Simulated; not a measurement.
**GeNH₂ (quartet): B2PLYP, RPA-PBE over a scan of the distance Ge1–N2, cc-pVDZ**

Aim: run GeNH₂ (quartet) with these functionals over a scan of the distance Ge1–N2, and hold them against the top wave-function level at the same points.

The runs use an electronic-structure code, Gaussian basis; cc-pVDZ, all electrons in the functionals, frozen cores in the correlation of double hybrids and RPA.

To be run: B2PLYP, RPA-PBE, at 1.565 Å; 1.737 Å; 1.931 Å; 2.073 Å; 2.397 Å; 2.629 Å; 3.161 Å; 3.607 Å; 4.266 Å; 5.145 Å; 6.631 Å.

32 further runs of the same task are left out: 4 for a known fault of the program, 3 for a mislabelled method, 17 that didn't finish, 8 set aside as unsound or not needed.

## 1. The geometry

The geometry derives from a PBE0/def2-TZVP stationary point (not a proven minimum). One bond is set to the value named and the two fragments are kept rigid. No spin-orbit coupling is included. The filled d shell of Ge may be among the frozen orbitals whatever the setting's name suggests; the logs give the count.

4 atoms, charge 0, spin multiplicity 4.

Atoms are counted from 1 here; the program's logs count them from 0.

Bond lengths: Ge1–N2 1.931 Å, Ge1–H3 1.558 Å, N2–H4 1.027 Å. Angles: N2–Ge1–H3 110.8°, Ge1–N2–H4 110.3°.

No dispersion term is added.

The geometry shown and the zero of energy belong to the point 1.931 Å. The yardstick, UCCSDT(Q), and other wave-function levels (R restricted, U unrestricted, valence and pair active spaces) come from earlier runs.

## 2. B2PLYP, 1.565 Å

The input, in.yaml:

```yaml
crystal:
  periodic: [false, false, false]
  atoms:
    - {symbol: Ge, position_ang: [0.000033, 0.037670, 0.260403]}
    - {symbol: N, position_ang: [-0.062123, -0.137521, -1.293518]}
    - {symbol: H, position_ang: [0.281970, -1.325033, 0.960449]}
    - {symbol: H, position_ang: [0.578903, 0.521258, -1.751900]}
basis:
  gaussian: {orbitals: cc-pVDZ}
magnetization: {spin_polarized: true, initial_magnetization: 3}
hamiltonian: {xc: {name: B2PLYP}}
correlation: {electrons: outside_noble_gas}
```

The run is started by

```console
$ dft run in.yaml --threads 1 --pin off --events-out ev --progress --plain --max-ram 2393MiB
```

Standard output:

```text
Functional definition: B2PLYP
  name "B2PLYP"
  cite "Grimme, J. Chem. Phys. 124, 034108 (2006) doi:10.1063/1.2148954"
  cite "Becke, Phys. Rev. A 38, 3098 (1988) doi:10.1103/PhysRevA.38.3098"
  cite "Lee, Yang & Parr, Phys. Rev. B 37, 785 (1988) doi:10.1103/PhysRevB.37.785"
  parameter a = 0.53
  parameter c = 0.27
  exchange = (1 - a)*b88_x + a*exact_x
  correlation = (1 - c)*lyp_c + c*(mp2_os + mp2_ss)
554 factors; integrals over basis functions are off by at most 1.0e-3 eV
mean field evaluation 1: about -58016.8981 eV, gradient 1.9e1 eV
mean field evaluation 2: about -58016.8998 eV, gradient 1.9e1 eV
mean field evaluation 4: about -58018.5951 eV, gradient 1.6e0 eV
mean field evaluation 8: about -58018.6505 eV, gradient 1.9e-1 eV
mean field evaluation 16: about -58018.6549 eV, gradient 1.1e-3 eV
mean field -58018.65487405 eV, -2132.1462401647 hartree, gradient 3.7e-6 eV, S^2 3.758965; 2 other end points of the search recorded, 0 dependent functions left out
15 core orbitals not correlated: weight in the atoms' cores, before any rotation towards them, 0.976 or more for the frozen orbitals, at most 0.021 for the correlated occupied ones
reference -58018.65499216 eV, -2132.1462445049 hartree; 7, 4 occupied and 29, 32 virtual orbitals, 554 factors
second order -6.53326768 eV of doubles, -0.00000000 eV of singles
Total energy: -58020.41897443 eV, -2132.2110696578 hartree
```

Wall time 2.8 s (1 thread of Arm Neoverse V1, shared host).

From the report: ⟨S²⟩ of the determinant 3.759 (pure quartet: 3.75).

## 3. B2PLYP, 1.737 Å

The input, in.yaml:

```yaml
crystal:
  periodic: [false, false, false]
  atoms:
    - {symbol: Ge, position_ang: [0.001190, 0.040931, 0.289324]}
    - {symbol: N, position_ang: [-0.067798, -0.153515, -1.435379]}
    - {symbol: H, position_ang: [0.283127, -1.321772, 0.989370]}
    - {symbol: H, position_ang: [0.573228, 0.505264, -1.893761]}
basis:
  gaussian: {orbitals: cc-pVDZ}
magnetization: {spin_polarized: true, initial_magnetization: 3}
hamiltonian: {xc: {name: B2PLYP}}
correlation: {electrons: outside_noble_gas}
```

The command is unchanged.

Standard output, shortened:

```text
Functional definition: B2PLYP
  name "B2PLYP"
  cite "Grimme, J. Chem. Phys. 124, 034108 (2006) doi:10.1063/1.2148954"
  cite "Becke, Phys. Rev. A 38, 3098 (1988) doi:10.1103/PhysRevA.38.3098"
  cite "Lee, Yang & Parr, Phys. Rev. B 37, 785 (1988) doi:10.1103/PhysRevB.37.785"
[...]
551 factors; integrals over basis functions are off by at most 1.1e-3 eV
[...]
mean field -58020.30193226 eV, -2132.2067684373 hartree, gradient 2.1e-6 eV, S^2 3.760493; 2 other end points of the search recorded, 0 dependent functions left out
15 core orbitals not correlated: weight in the atoms' cores, before any rotation towards them, 0.992 or more for the frozen orbitals, at most 0.007 for the correlated occupied ones
reference -58020.30205164 eV, -2132.2067728245 hartree; 7, 4 occupied and 29, 32 virtual orbitals, 551 factors
second order -6.61052312 eV of doubles, -0.00000000 eV of singles
Total energy: -58022.08689288 eV, -2132.2723645303 hartree
```

It took 2.7 s on 1 thread of Arm Neoverse V1, shared host.

From the report: ⟨S²⟩ of the determinant 3.760 (pure quartet: 3.75).

## 4. B2PLYP, 1.931 Å

The input, in.yaml:

```yaml
crystal:
  periodic: [false, false, false]
  atoms:
    - {symbol: Ge, position_ang: [0.002496, 0.044611, 0.321966]}
    - {symbol: N, position_ang: [-0.074202, -0.171566, -1.595492]}
    - {symbol: H, position_ang: [0.284433, -1.318092, 1.022012]}
    - {symbol: H, position_ang: [0.566824, 0.487213, -2.053874]}
basis:
  gaussian: {orbitals: cc-pVDZ}
magnetization: {spin_polarized: true, initial_magnetization: 3}
hamiltonian: {xc: {name: B2PLYP}}
correlation: {electrons: outside_noble_gas}
```

The command is unchanged.

Standard output, shortened:

```text
Functional definition: B2PLYP
  name "B2PLYP"
  cite "Grimme, J. Chem. Phys. 124, 034108 (2006) doi:10.1063/1.2148954"
  cite "Becke, Phys. Rev. A 38, 3098 (1988) doi:10.1103/PhysRevA.38.3098"
  cite "Lee, Yang & Parr, Phys. Rev. B 37, 785 (1988) doi:10.1103/PhysRevB.37.785"
[...]
551 factors; integrals over basis functions are off by at most 1.1e-3 eV
[...]
mean field -58020.77414413 eV, -2132.2241219036 hartree, gradient 6.2e-6 eV, S^2 3.767533; 2 other end points of the search recorded, 0 dependent functions left out
15 core orbitals not correlated: weight in the atoms' cores, before any rotation towards them, 0.997 or more for the frozen orbitals, at most 0.002 for the correlated occupied ones
reference -58020.77426507 eV, -2132.2241263481 hartree; 7, 4 occupied and 29, 32 virtual orbitals, 551 factors
second order -6.69919152 eV of doubles, -0.00000000 eV of singles
Total energy: -58022.58304678 eV, -2132.2905978499 hartree
```

It took 2.6 s on 1 thread of Arm Neoverse V1, shared host.

From the report: ⟨S²⟩ of the determinant 3.768 (pure quartet: 3.75).

## 5. B2PLYP, 2.073 Å

The input, in.yaml:

```yaml
crystal:
  periodic: [false, false, false]
  atoms:
    - {symbol: Ge, position_ang: [0.003450, 0.047301, 0.345821]}
    - {symbol: N, position_ang: [-0.078882, -0.184758, -1.712503]}
    - {symbol: H, position_ang: [0.285387, -1.315402, 1.045867]}
    - {symbol: H, position_ang: [0.562144, 0.474021, -2.170885]}
basis:
  gaussian: {orbitals: cc-pVDZ}
magnetization: {spin_polarized: true, initial_magnetization: 3}
hamiltonian: {xc: {name: B2PLYP}}
correlation: {electrons: outside_noble_gas}
```

The command is unchanged.

Standard output, shortened:

```text
Functional definition: B2PLYP
  name "B2PLYP"
  cite "Grimme, J. Chem. Phys. 124, 034108 (2006) doi:10.1063/1.2148954"
  cite "Becke, Phys. Rev. A 38, 3098 (1988) doi:10.1103/PhysRevA.38.3098"
  cite "Lee, Yang & Parr, Phys. Rev. B 37, 785 (1988) doi:10.1103/PhysRevB.37.785"
[...]
551 factors; integrals over basis functions are off by at most 1.1e-3 eV
[...]
mean field -58020.72312234 eV, -2132.2222468873 hartree, gradient 6.4e-6 eV, S^2 3.780828; 0 other end points of the search recorded, 0 dependent functions left out
15 core orbitals not correlated: weight in the atoms' cores, before any rotation towards them, 0.999 or more for the frozen orbitals, at most 0.001 for the correlated occupied ones
reference -58020.72324350 eV, -2132.2222513399 hartree; 7, 4 occupied and 29, 32 virtual orbitals, 551 factors
second order -6.66998928 eV of doubles, -0.00000000 eV of singles
Total energy: -58022.52414061 eV, -2132.2884330878 hartree
```

Run time: 2.1 s. Hardware: 1 thread of Arm Neoverse V1, shared host.

From the report: ⟨S²⟩ of the determinant 3.781 (pure quartet: 3.75).

From 1.931 Å: +1.4 kcal/mol.

## 6. B2PLYP, 2.397 Å

The input, in.yaml:

```yaml
crystal:
  periodic: [false, false, false]
  atoms:
    - {symbol: Ge, position_ang: [0.005629, 0.053443, 0.400301]}
    - {symbol: N, position_ang: [-0.089571, -0.214885, -1.979730]}
    - {symbol: H, position_ang: [0.287566, -1.309260, 1.100347]}
    - {symbol: H, position_ang: [0.551455, 0.443894, -2.438112]}
basis:
  gaussian: {orbitals: cc-pVDZ}
magnetization: {spin_polarized: true, initial_magnetization: 3}
hamiltonian: {xc: {name: B2PLYP}}
correlation: {electrons: outside_noble_gas}
```

Launched as before.

Standard output, shortened:

```text
Functional definition: B2PLYP
  name "B2PLYP"
  cite "Grimme, J. Chem. Phys. 124, 034108 (2006) doi:10.1063/1.2148954"
  cite "Becke, Phys. Rev. A 38, 3098 (1988) doi:10.1103/PhysRevA.38.3098"
  cite "Lee, Yang & Parr, Phys. Rev. B 37, 785 (1988) doi:10.1103/PhysRevB.37.785"
[...]
551 factors; integrals over basis functions are off by at most 1.1e-3 eV
[...]
mean field -58020.40154425 eV, -2132.2104291104 hartree, gradient 9.7e-6 eV, S^2 3.806097; 2 other end points of the search recorded, 0 dependent functions left out
15 core orbitals not correlated: weight in the atoms' cores, before any rotation towards them, 0.999 or more for the frozen orbitals, at most 0.000 for the correlated occupied ones
reference -58020.40166709 eV, -2132.2104336247 hartree; 7, 4 occupied and 29, 32 virtual orbitals, 551 factors
second order -6.14853069 eV of doubles, -0.00000000 eV of singles
Total energy: -58022.06177037 eV, -2132.2714412952 hartree
```

It took 2.7 s on 1 thread of Arm Neoverse V1, shared host.

From the report: ⟨S²⟩ of the determinant 3.806 (pure quartet: 3.75).

From 1.931 Å: +12.0 kcal/mol.

## 7. B2PLYP, 2.629 Å

The input, in.yaml:

```yaml
crystal:
  periodic: [false, false, false]
  atoms:
    - {symbol: Ge, position_ang: [0.007190, 0.057841, 0.439311]}
    - {symbol: N, position_ang: [-0.097225, -0.236458, -2.171077]}
    - {symbol: H, position_ang: [0.289127, -1.304862, 1.139357]}
    - {symbol: H, position_ang: [0.543801, 0.422321, -2.629459]}
basis:
  gaussian: {orbitals: cc-pVDZ}
magnetization: {spin_polarized: true, initial_magnetization: 3}
hamiltonian: {xc: {name: B2PLYP}}
correlation: {electrons: outside_noble_gas}
```

Launched as before.

Standard output, shortened:

```text
Functional definition: B2PLYP
  name "B2PLYP"
  cite "Grimme, J. Chem. Phys. 124, 034108 (2006) doi:10.1063/1.2148954"
  cite "Becke, Phys. Rev. A 38, 3098 (1988) doi:10.1103/PhysRevA.38.3098"
  cite "Lee, Yang & Parr, Phys. Rev. B 37, 785 (1988) doi:10.1103/PhysRevB.37.785"
[...]
551 factors; integrals over basis functions are off by at most 1.1e-3 eV
[...]
mean field -58020.26577555 eV, -2132.2054397029 hartree, gradient 8.1e-6 eV, S^2 3.792300; 2 other end points of the search recorded, 0 dependent functions left out
15 core orbitals not correlated: weight in the atoms' cores, before any rotation towards them, 0.999 or more for the frozen orbitals, at most 0.000 for the correlated occupied ones
reference -58020.26589854 eV, -2132.2054442226 hartree; 7, 4 occupied and 29, 32 virtual orbitals, 551 factors
second order -5.84484788 eV of doubles, -0.00000000 eV of singles
Total energy: -58021.84400747 eV, -2132.2634386561 hartree
```

Wall time 2.7 s (1 thread of Arm Neoverse V1, shared host).

From the report: ⟨S²⟩ of the determinant 3.792 (pure quartet: 3.75).

From 1.931 Å: +17.0 kcal/mol.

## 8. B2PLYP, 3.161 Å

The input, in.yaml:

```yaml
crystal:
  periodic: [false, false, false]
  atoms:
    - {symbol: Ge, position_ang: [0.010768, 0.067926, 0.528765]}
    - {symbol: N, position_ang: [-0.114776, -0.285927, -2.609857]}
    - {symbol: H, position_ang: [0.292705, -1.294777, 1.228811]}
    - {symbol: H, position_ang: [0.526250, 0.372852, -3.068239]}
basis:
  gaussian: {orbitals: cc-pVDZ}
magnetization: {spin_polarized: true, initial_magnetization: 3}
hamiltonian: {xc: {name: B2PLYP}}
correlation: {electrons: outside_noble_gas}
```

Launched as before.

Standard output, shortened:

```text
Functional definition: B2PLYP
  name "B2PLYP"
  cite "Grimme, J. Chem. Phys. 124, 034108 (2006) doi:10.1063/1.2148954"
  cite "Becke, Phys. Rev. A 38, 3098 (1988) doi:10.1103/PhysRevA.38.3098"
  cite "Lee, Yang & Parr, Phys. Rev. B 37, 785 (1988) doi:10.1103/PhysRevB.37.785"
[...]
551 factors; integrals over basis functions are off by at most 1.2e-3 eV
[...]
mean field -58020.13280636 eV, -2132.2005531750 hartree, gradient 1.4e-6 eV, S^2 3.766668; 4 other end points of the search recorded, 0 dependent functions left out
15 core orbitals not correlated: weight in the atoms' cores, before any rotation towards them, 0.999 or more for the frozen orbitals, at most 0.000 for the correlated occupied ones
reference -58020.13293187 eV, -2132.2005577875 hartree; 7, 4 occupied and 29, 32 virtual orbitals, 551 factors
second order -5.59535915 eV of doubles, -0.00000000 eV of singles
Total energy: -58021.64367884 eV, -2132.2560767147 hartree
```

Run time: 3.4 s. Hardware: 1 thread of Arm Neoverse V1, shared host.

From the report: ⟨S²⟩ of the determinant 3.767 (pure quartet: 3.75).

From 1.931 Å: +21.7 kcal/mol.

## 9. B2PLYP, 3.607 Å

The input, in.yaml:

```yaml
crystal:
  periodic: [false, false, false]
  atoms:
    - {symbol: Ge, position_ang: [0.013768, 0.076381, 0.603759]}
    - {symbol: N, position_ang: [-0.129490, -0.327399, -2.977706]}
    - {symbol: H, position_ang: [0.295705, -1.286322, 1.303805]}
    - {symbol: H, position_ang: [0.511536, 0.331380, -3.436088]}
basis:
  gaussian: {orbitals: cc-pVDZ}
magnetization: {spin_polarized: true, initial_magnetization: 3}
hamiltonian: {xc: {name: B2PLYP}}
correlation: {electrons: outside_noble_gas}
```

The command is unchanged.

Standard output, shortened:

```text
Functional definition: B2PLYP
  name "B2PLYP"
  cite "Grimme, J. Chem. Phys. 124, 034108 (2006) doi:10.1063/1.2148954"
  cite "Becke, Phys. Rev. A 38, 3098 (1988) doi:10.1103/PhysRevA.38.3098"
  cite "Lee, Yang & Parr, Phys. Rev. B 37, 785 (1988) doi:10.1103/PhysRevB.37.785"
[...]
553 factors; integrals over basis functions are off by at most 1.2e-3 eV
[...]
mean field -58020.07952331 eV, -2132.1985950591 hartree, gradient 1.6e-6 eV, S^2 3.762650; 4 other end points of the search recorded, 0 dependent functions left out
15 core orbitals not correlated: weight in the atoms' cores, before any rotation towards them, 0.999 or more for the frozen orbitals, at most 0.000 for the correlated occupied ones
reference -58020.07965496 eV, -2132.1985998972 hartree; 7, 4 occupied and 29, 32 virtual orbitals, 553 factors
second order -5.53741798 eV of doubles, -0.00000000 eV of singles
Total energy: -58021.57475781 eV, -2132.2535439138 hartree
```

Wall time 3.8 s (1 thread of Arm Neoverse V1, shared host).

From the report: ⟨S²⟩ of the determinant 3.763 (pure quartet: 3.75).

From 1.931 Å: +23.3 kcal/mol.

## 10. B2PLYP, 4.266 Å

The input, in.yaml:

```yaml
crystal:
  periodic: [false, false, false]
  atoms:
    - {symbol: Ge, position_ang: [0.018200, 0.088874, 0.714568]}
    - {symbol: N, position_ang: [-0.151231, -0.388677, -3.521231]}
    - {symbol: H, position_ang: [0.300137, -1.273829, 1.414614]}
    - {symbol: H, position_ang: [0.489795, 0.270102, -3.979613]}
basis:
  gaussian: {orbitals: cc-pVDZ}
magnetization: {spin_polarized: true, initial_magnetization: 3}
hamiltonian: {xc: {name: B2PLYP}}
correlation: {electrons: outside_noble_gas}
```

The command is unchanged.

Standard output, shortened:

```text
Functional definition: B2PLYP
  name "B2PLYP"
  cite "Grimme, J. Chem. Phys. 124, 034108 (2006) doi:10.1063/1.2148954"
  cite "Becke, Phys. Rev. A 38, 3098 (1988) doi:10.1103/PhysRevA.38.3098"
  cite "Lee, Yang & Parr, Phys. Rev. B 37, 785 (1988) doi:10.1103/PhysRevB.37.785"
[...]
552 factors; integrals over basis functions are off by at most 1.2e-3 eV
[...]
mean field -58020.03487454 eV, -2132.1969542471 hartree, gradient 2.9e-6 eV, S^2 3.761906; 4 other end points of the search recorded, 0 dependent functions left out
15 core orbitals not correlated: weight in the atoms' cores, before any rotation towards them, 0.999 or more for the frozen orbitals, at most 0.000 for the correlated occupied ones
reference -58020.03501411 eV, -2132.1969593764 hartree; 7, 4 occupied and 29, 32 virtual orbitals, 552 factors
second order -5.50821759 eV of doubles, -0.00000000 eV of singles
Total energy: -58021.52223286 eV, -2132.2516136574 hartree
```

Run time: 4.8 s. Hardware: 1 thread of Arm Neoverse V1, shared host.

From the report: ⟨S²⟩ of the determinant 3.762 (pure quartet: 3.75).

From 1.931 Å: +24.5 kcal/mol.

## 11. B2PLYP, 5.145 Å

The input, in.yaml:

```yaml
crystal:
  periodic: [false, false, false]
  atoms:
    - {symbol: Ge, position_ang: [-0.128570, 0.463955, 2.493872]}
    - {symbol: N, position_ang: [-0.332912, -0.111993, -2.614704]}
    - {symbol: H, position_ang: [0.153367, -0.898748, 3.193918]}
    - {symbol: H, position_ang: [0.308114, 0.546786, -3.073086]}
basis:
  gaussian: {orbitals: cc-pVDZ}
magnetization: {spin_polarized: true, initial_magnetization: 3}
hamiltonian: {xc: {name: B2PLYP}}
correlation: {electrons: outside_noble_gas}
```

Launched as before.

Standard output, shortened:

```text
Functional definition: B2PLYP
  name "B2PLYP"
  cite "Grimme, J. Chem. Phys. 124, 034108 (2006) doi:10.1063/1.2148954"
  cite "Becke, Phys. Rev. A 38, 3098 (1988) doi:10.1103/PhysRevA.38.3098"
  cite "Lee, Yang & Parr, Phys. Rev. B 37, 785 (1988) doi:10.1103/PhysRevB.37.785"
[...]
551 factors; integrals over basis functions are off by at most 1.2e-3 eV
[...]
mean field -58020.01154662 eV, -2132.1960969619 hartree, gradient 5.9e-8 eV, S^2 3.761827; 4 other end points of the search recorded, 0 dependent functions left out
15 core orbitals not correlated: weight in the atoms' cores, before any rotation towards them, 0.999 or more for the frozen orbitals, at most 0.000 for the correlated occupied ones
reference -58020.01169019 eV, -2132.1961022380 hartree; 7, 4 occupied and 29, 32 virtual orbitals, 551 factors
second order -5.49904336 eV of doubles, -0.00000000 eV of singles
Total energy: -58021.49643190 eV, -2132.2506654894 hartree
```

Wall time 7 s (1 thread of Arm Neoverse V1, shared host).

From the report: ⟨S²⟩ of the determinant 3.762 (pure quartet: 3.75).

From 1.931 Å: +25.1 kcal/mol.

## 12. B2PLYP, 6.631 Å

The input, in.yaml:

```yaml
crystal:
  periodic: [false, false, false]
  atoms:
    - {symbol: Ge, position_ang: [-0.099060, 0.547129, 3.231612]}
    - {symbol: N, position_ang: [-0.362421, -0.195167, -3.352444]}
    - {symbol: H, position_ang: [0.182877, -0.815574, 3.931658]}
    - {symbol: H, position_ang: [0.278605, 0.463612, -3.810826]}
basis:
  gaussian: {orbitals: cc-pVDZ}
magnetization: {spin_polarized: true, initial_magnetization: 3}
hamiltonian: {xc: {name: B2PLYP}}
correlation: {electrons: outside_noble_gas}
```

Launched as before.

Standard output, shortened:

```text
Functional definition: B2PLYP
  name "B2PLYP"
  cite "Grimme, J. Chem. Phys. 124, 034108 (2006) doi:10.1063/1.2148954"
  cite "Becke, Phys. Rev. A 38, 3098 (1988) doi:10.1103/PhysRevA.38.3098"
  cite "Lee, Yang & Parr, Phys. Rev. B 37, 785 (1988) doi:10.1103/PhysRevB.37.785"
[...]
551 factors; integrals over basis functions are off by at most 1.2e-3 eV
[...]
mean field -58020.00259519 eV, -2132.1957680029 hartree, gradient 4.7e-9 eV, S^2 3.761820; 4 other end points of the search recorded, 0 dependent functions left out
15 core orbitals not correlated: weight in the atoms' cores, before any rotation towards them, 0.999 or more for the frozen orbitals, at most 0.000 for the correlated occupied ones
reference -58020.00275373 eV, -2132.1957738293 hartree; 7, 4 occupied and 29, 32 virtual orbitals, 551 factors
second order -5.49776418 eV of doubles, -0.00000000 eV of singles
Total energy: -58021.48715006 eV, -2132.2503243882 hartree
```

Wall time 7 s (1 thread of Arm Neoverse V1, shared host).

From the report: ⟨S²⟩ of the determinant 3.762 (pure quartet: 3.75).

From 1.931 Å: +25.3 kcal/mol.

## 13. RPA-PBE, 1.565 Å

The input, in.yaml:

```yaml
crystal:
  periodic: [false, false, false]
  atoms:
    - {symbol: Ge, position_ang: [0.000033, 0.037670, 0.260403]}
    - {symbol: N, position_ang: [-0.062123, -0.137521, -1.293518]}
    - {symbol: H, position_ang: [0.281970, -1.325033, 0.960449]}
    - {symbol: H, position_ang: [0.578903, 0.521258, -1.751900]}
basis:
  gaussian: {orbitals: cc-pVDZ}
magnetization: {spin_polarized: true, initial_magnetization: 3}
hamiltonian: {xc: {name: PBE}}
correlation: {method: rpa, electrons: outside_noble_gas}
```

Launched as before.

Standard output, shortened:

```text
Functional definition: PBE
  name "PBE"
  cite "Perdew, Burke & Ernzerhof, Phys. Rev. Lett. 77, 3865 (1996) doi:10.1103/PhysRevLett.77.3865"
  parent pbe
[...]
554 factors; integrals over basis functions are off by at most 1.0e-3 eV
[...]
mean field -58022.92281423 eV, -2132.3030840732 hartree, gradient 4.3e-6 eV, S^2 3.753183; 4 other end points of the search recorded, 0 dependent functions left out
15 core orbitals not correlated: weight in the atoms' cores, before any rotation towards them, 0.964 or more for the frozen orbitals, at most 0.031 for the correlated occupied ones
reference -57980.01035079 eV, -2130.7260801289 hartree; 7, 4 occupied and 29, 32 virtual orbitals, 554 factors
Total energy: -57989.93848025 eV, -2131.0909321570 hartree
```

Wall time 2.9 s (1 thread of Arm Neoverse V1, shared host).

From the report: ⟨S²⟩ of the determinant 3.753 (pure quartet: 3.75).

(Part 1 of 2 ends here.)
